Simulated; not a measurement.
# Ge₂O (singlet): wave-function methods side by side at a displaced geometry (v2), cc-pVDZ

Aim: climb from Hartree-Fock through coupled cluster for Ge₂O (singlet) at one geometry and basis, and see what each rung misses.

Method: cc-pVDZ, core rule «outside noble gas», up to 29 orbitals frozen; program: unnamed code, Gaussian basis.

To be run: UHF; CCSD(T) on RHF; BCCD(T) on RHF; CISD; CCSDT(Q) on RHF; CCSDT(Q) on UHF.

31 further runs of the same task are left out: 22 that didn't finish, 9 set aside as unsound or not needed. Runs told in other sessions of the task aren't counted.

### 1 The system

The geometry is a PBE0/def2-TZVP stationary point (not a proven minimum) with its atoms shifted at random (size 0.100 Å). No spin-orbit coupling is included. The filled d shell of Ge may be among the frozen orbitals whatever the setting's name suggests.

3 atoms, charge 0, spin multiplicity 1.

Atoms are counted from 1 here; the program's logs count them from 0.

Bond lengths: Ge1–Ge2 2.378 Å, Ge2–O3 1.639 Å. Angles: Ge1–Ge2–O3 173.2°.

In the tables R marks a restricted determinant and U an unrestricted one; energies count from the table's Hartree-Fock row.

### 2 UHF

in.yaml reads:

```yaml
crystal:
  periodic: [false, false, false]
  atoms:
    - {symbol: Ge, position_ang: [0.084376, 0.005225, 2.126982]}
    - {symbol: Ge, position_ang: [-0.080498, 0.013599, -0.245166]}
    - {symbol: O, position_ang: [-0.003878, -0.018825, -1.881816]}
basis:
  gaussian: {orbitals: cc-pVDZ}
magnetization: {spin_polarized: true, initial_magnetization: 0}
hamiltonian: {xc: hf}
output: {orbitals: {seedname: orbitals}}
```

Run with:

```bash
$ dft run in.yaml --threads 1 --pin off --events-out ev --progress --plain --max-ram 2393MiB
```

What it wrote (excerpt; [...] marks lines left out):

```text
Functional definition: HF
  name "HF"
  cite "Fock, Z. Phys. 61, 126 (1930) doi:10.1007/BF01340294"
  parent pbe
[...]
789 factors; integrals over basis functions are off by at most 5.9e-4 eV
[...]
mean field -114980.84720709 eV, -4225.4681980432 hartree, gradient 4.1e-6 eV, S^2 1.024044; 11 other end points of the search recorded, 0 dependent functions left out
reference -114980.84720709 eV, -4225.4681980432 hartree; 36, 36 occupied and 32, 32 virtual orbitals, 789 factors
Total energy: -114980.84720709 eV, -4225.4681980432 hartree
```

Wall time 36 s (1 thread of Arm Neoverse V1, shared host); peak memory 0.29 GiB.

From the report: ⟨S²⟩ of the determinant 1.024 (pure singlet: 0.00). The determinant of HF (⟨S²⟩ 1.02) is far from a pure spin state, so its energy mixes those of several spin states; that is harmless only where they are near-degenerate.

The unrestricted solution breaks the spin symmetry, so the restricted determinant is unstable here.

### 3 CCSD(T) on RHF

in.yaml: that of step 2 with these lines changed.

```diff
@@ -8,4 +8,3 @@
   gaussian: {orbitals: cc-pVDZ}
-magnetization: {spin_polarized: true, initial_magnetization: 0}
-hamiltonian: {xc: hf}
-output: {orbitals: {seedname: orbitals}}
+magnetization: {spin_polarized: false}
+correlation: {method: ccsd_t, electrons: outside_noble_gas}
```

Launched as before.

What it wrote (excerpt; [...] marks lines left out):

```text
Functional definition: HF
  name "HF"
  cite "Fock, Z. Phys. 61, 126 (1930) doi:10.1007/BF01340294"
  parent pbe
[...]
789 factors; integrals over basis functions are off by at most 5.9e-4 eV
[...]
mean field -114979.91703432 eV, -4225.4340148243 hartree, gradient 1.4e-10 eV, S^2 0.000000; 7 other end points of the search recorded, 0 dependent functions left out; unrestricted orbitals would lower it
determinant -114979.91703432 eV, -4225.4340148243 hartree, with singles and doubles -114989.84018077 eV, -4225.7986837301 hartree
determinant -114979.91632592 eV, -4225.4339887912 hartree, with singles and doubles -114989.84081923 eV, -4225.7987071933 hartree
determinant -114979.91703432 eV, -4225.4340148243 hartree, with singles and doubles -114989.84794597 eV, -4225.7989690962 hartree
determinant -114979.91632592 eV, -4225.4339887912 hartree, with singles and doubles -114989.84848533 eV, -4225.7989889173 hartree
29 core orbitals not correlated: weight in the atoms' cores, before any rotation towards them, 0.992 or more for the frozen orbitals, at most 0.010 for the correlated occupied ones
reference -114979.91632592 eV, -4225.4339887912 hartree; 7, 7 occupied and 32, 32 virtual orbitals, 789 factors
second order -9.60310914 eV of doubles, -0.00000000 eV of singles
cycle   1  -9.93215829 eV  change    1.1e-6 eV  update   3.5e-6
perturbative correction -0.55638255 eV, -0.0204466817 hartree
Total energy: -114990.40486677 eV, -4225.8194355578 hartree
```

Wall time 21 s (1 thread of Arm Neoverse V1, shared host).

From the report: correlation -10.4885 eV; T1 0.037; largest double amplitude 0.12.

### 4 BCCD(T) on RHF

in.yaml: that of step 3 with these lines changed.

```diff
@@ -9,2 +9,2 @@
 magnetization: {spin_polarized: false}
-correlation: {method: ccsd_t, electrons: outside_noble_gas}
+correlation: {method: bccd_t, electrons: outside_noble_gas}
```

Launched as before.

What it wrote (excerpt; [...] marks lines left out):

```text
Functional definition: HF
  name "HF"
  cite "Fock, Z. Phys. 61, 126 (1930) doi:10.1007/BF01340294"
  parent pbe
[...]
789 factors; integrals over basis functions are off by at most 5.9e-4 eV
[...]
mean field -114979.91703432 eV, -4225.4340148243 hartree, gradient 1.4e-10 eV, S^2 0.000000; 7 other end points of the search recorded, 0 dependent functions left out; unrestricted orbitals would lower it
determinant -114979.91703432 eV, -4225.4340148243 hartree, with singles and doubles -114989.84018077 eV, -4225.7986837301 hartree
determinant -114979.91632592 eV, -4225.4339887912 hartree, with singles and doubles -114989.84081923 eV, -4225.7987071933 hartree
determinant -114979.91703432 eV, -4225.4340148243 hartree, with singles and doubles -114989.84794597 eV, -4225.7989690962 hartree
determinant -114979.91632592 eV, -4225.4339887912 hartree, with singles and doubles -114989.84848533 eV, -4225.7989889173 hartree
29 core orbitals not correlated: weight in the atoms' cores, before any rotation towards them, 0.992 or more for the frozen orbitals, at most 0.010 for the correlated occupied ones
reference -114979.91632592 eV, -4225.4339887912 hartree; 7, 7 occupied and 32, 32 virtual orbitals, 789 factors
second order -9.60310914 eV of doubles, -0.00000000 eV of singles
cycle   1  -9.77193217 eV  change    1.6e-1 eV  update   5.1e-2
[...]
cycle  13  -9.84213845 eV  change   -7.5e-7 eV  update   9.7e-6
perturbative correction -0.66076914 eV, -0.0242828180 hartree
Total energy: -114990.41923351 eV, -4225.8199635259 hartree
```

It took 21 s on 1 thread of Arm Neoverse V1, shared host.

From the report: correlation -10.5029 eV; largest double amplitude 0.11.

### 5 CISD

in.yaml: that of step 4 with these lines changed.

```diff
@@ -8,3 +8,2 @@
   gaussian: {orbitals: cc-pVDZ}
-magnetization: {spin_polarized: false}
-correlation: {method: bccd_t, electrons: outside_noble_gas}
+correlation: {active_space: {ras: {orbitals: [7, 0, 32], electrons: 14, max_holes: 2, max_particles: 2}, fixed_orbitals: true}}
```

Same command.

What it wrote (excerpt; [...] marks lines left out):

```text
Functional definition: HF
  name "HF"
  cite "Fock, Z. Phys. 61, 126 (1930) doi:10.1007/BF01340294"
  parent pbe
[...]
789 factors; integrals over basis functions are off by at most 5.9e-4 eV
[...]
mean field -114979.91703432 eV, -4225.4340148243 hartree, gradient 1.4e-10 eV, S^2 0.000000; 7 other end points of the search recorded, 0 dependent functions left out
reference -114979.91703432 eV, -4225.4340148243 hartree; 36, 36 occupied and 32, 32 virtual orbitals, 789 factors
state -114988.60927791 eV, -4225.7534488846 hartree
Total energy: -114988.60927791 eV, -4225.7534488846 hartree
```

Wall time 14 s (1 thread of Arm Neoverse V1, shared host).

From the report: 37,335 determinants.

### 6 CCSDT(Q) on RHF

in.yaml: that of step 5 with these lines changed.

```diff
@@ -8,2 +8,3 @@
   gaussian: {orbitals: cc-pVDZ}
-correlation: {active_space: {ras: {orbitals: [7, 0, 32], electrons: 14, max_holes: 2, max_particles: 2}, fixed_orbitals: true}}
+magnetization: {spin_polarized: false}
+correlation: {method: ccsdt_q, electrons: outside_noble_gas}
```

Launched as before.

What it wrote (excerpt; [...] marks lines left out):

```text
Functional definition: HF
  name "HF"
  cite "Fock, Z. Phys. 61, 126 (1930) doi:10.1007/BF01340294"
  parent pbe
[...]
1293 factors; integrals over basis functions are off by at most 1.5e-7 eV
[...]
mean field -114979.91724852 eV, -4225.4340226959 hartree, gradient 2.7e-10 eV, S^2 0.000000; 7 other end points of the search recorded, 0 dependent functions left out; unrestricted orbitals would lower it
determinant -114979.91724852 eV, -4225.4340226959 hartree, with singles and doubles -114989.84039969 eV, -4225.7986917754 hartree
determinant -114979.91654059 eV, -4225.4339966801 hartree, with singles and doubles -114989.84103916 eV, -4225.7987152753 hartree
determinant -114979.91724852 eV, -4225.4340226959 hartree, with singles and doubles -114989.84816605 eV, -4225.7989771840 hartree
determinant -114979.91654059 eV, -4225.4339966801 hartree, with singles and doubles -114989.84870543 eV, -4225.7989970055 hartree
29 core orbitals not correlated: weight in the atoms' cores, before any rotation towards them, 0.992 or more for the frozen orbitals, at most 0.010 for the correlated occupied ones
reference -114979.91654059 eV, -4225.4339966800 hartree; 7, 7 occupied and 32, 32 virtual orbitals, 1293 factors
second order -9.60312776 eV of doubles, -0.00000000 eV of singles
cycle   1  -9.13994250 eV  change    4.6e-1 eV  update   2.2e-1
[...]
cycle  34  -10.56687389 eV  change    1.9e-7 eV  update   9.6e-7
perturbative correction -0.15325500 eV, -0.0056320172 hartree
Total energy: -114990.63666948 eV, -4225.8279541502 hartree
```

Wall time 46 s (1 thread of Arm Neoverse V1, shared host); peak memory 0.26 GiB.

From the report: correlation -10.7201 eV; T1 0.039; largest double amplitude 0.45.

### 7 CCSDT(Q) on UHF

in.yaml: that of step 6 with these lines changed.

```diff
@@ -8,3 +8,3 @@
   gaussian: {orbitals: cc-pVDZ}
-magnetization: {spin_polarized: false}
+magnetization: {spin_polarized: true, initial_magnetization: 0}
 correlation: {method: ccsdt_q, electrons: outside_noble_gas}
```

Launched as before.

What it wrote (excerpt; [...] marks lines left out):

```text
Functional definition: HF
  name "HF"
  cite "Fock, Z. Phys. 61, 126 (1930) doi:10.1007/BF01340294"
  parent pbe
[...]
1293 factors; integrals over basis functions are off by at most 1.5e-7 eV
[...]
mean field -114980.84742940 eV, -4225.4682062127 hartree, gradient 1.3e-10 eV, S^2 1.024044; 29 other end points of the search recorded, 0 dependent functions left out
determinant -114980.84742940 eV, -4225.4682062127 hartree, with singles and doubles -114990.37063665 eV, -4225.8181776242 hartree
determinant -114979.91724850 eV, -4225.4340226954 hartree, with singles and doubles -114989.84240268 eV, -4225.7987653837 hartree
determinant -114979.91654757 eV, -4225.4339969364 hartree, with singles and doubles -114989.84260454 eV, -4225.7987728020 hartree
determinant -114978.13528807 eV, -4225.3685368572 hartree, with singles and doubles -114987.18763820 eV, -4225.7012045887 hartree
[...]
determinant -114979.91724850 eV, -4225.4340226954 hartree, with singles and doubles -114989.84816502 eV, -4225.7989771458 hartree
determinant -114979.91654757 eV, -4225.4339969364 hartree, with singles and doubles -114989.84866234 eV, -4225.7989954221 hartree
29 core orbitals not correlated: weight in the atoms' cores, before any rotation towards them, 0.989 or more for the frozen orbitals, at most 0.010 for the correlated occupied ones
reference -114980.84742940 eV, -4225.4682062127 hartree; 7, 7 occupied and 32, 32 virtual orbitals, 1293 factors
second order -9.23765204 eV of doubles, -0.00000000 eV of singles
cycle   1  -8.77790678 eV  change    4.6e-1 eV  update   2.1e-1
[...]
cycle  35  -10.25664629 eV  change    1.2e-6 eV  update   5.0e-7
perturbative correction -0.17184084 eV, -0.0063150345 hartree
WARN: the results are in doubt because among natural orbitals full CI differs from the method by +0.752 eV
Total energy: -114991.27591653 eV, -4225.8514460463 hartree
In doubt: among natural orbitals full CI differs from the method by +0.752 eV
```

It took 7.3 min on 1 thread of Arm Neoverse V1, shared host; peak memory 0.57 GiB.

From the report: ⟨S²⟩ of the determinant 1.024 (pure singlet: 0.00); correlation -10.4285 eV; T1 0.037; largest double amplitude 0.59. The determinant of CCSDT(Q) (⟨S²⟩ 1.02) is far from a pure spin state, so its energy mixes those of several spin states; high orders of coupled cluster remove much of that, low ones don't. The program marks this result as in doubt; its last lines say why.

### 8 The ladder

No level here is safe as a reference; RCCSDT(Q) serves as a yardstick only. Rows without a time are mean-field rows or come out of runs for another level: lower rungs of the coupled-cluster runs, or the Hartree-Fock search.

Differences are taken before rounding.

```csv
method,energy from the lowest RHF (kcal/mol),from RCCSDT(Q) (kcal/mol),time
RHF,0.00,+247.20,
RMP2,-221.44,+25.76,
RCCSD,-229.02,+18.18,
RCCSD(T),-241.86,+5.35,21 s
BCCD(T),-242.19,+5.01,21 s
RCCSDT,-243.67,+3.53,
RCCSDT(Q),-247.20,0,46 s
```

Not comparable, so not listed: CISD; CCSDT(Q) on UHF (they don't share determinant, frozen orbitals or solution with the rows shown, or repeat one).

### 9 Outcome

| quantity | value |
| --- | --- |
| RCCSDT(Q) from the RHF energy | -10.7196 eV |
| RMP2 from RCCSDT(Q) | +25.76 kcal/mol |
| RCCSD from RCCSDT(Q) | +18.18 kcal/mol |
| RCCSD(T) from RCCSDT(Q) | +5.35 kcal/mol |
| T1 diagnostic | 0.037 |

**Reading.** RCCSD(T) misses by +5.35 kcal/mol, 2.2 % of the correlation energy. Warnings: restricted reference is unstable; spin contamination; large T1 diagnostic.
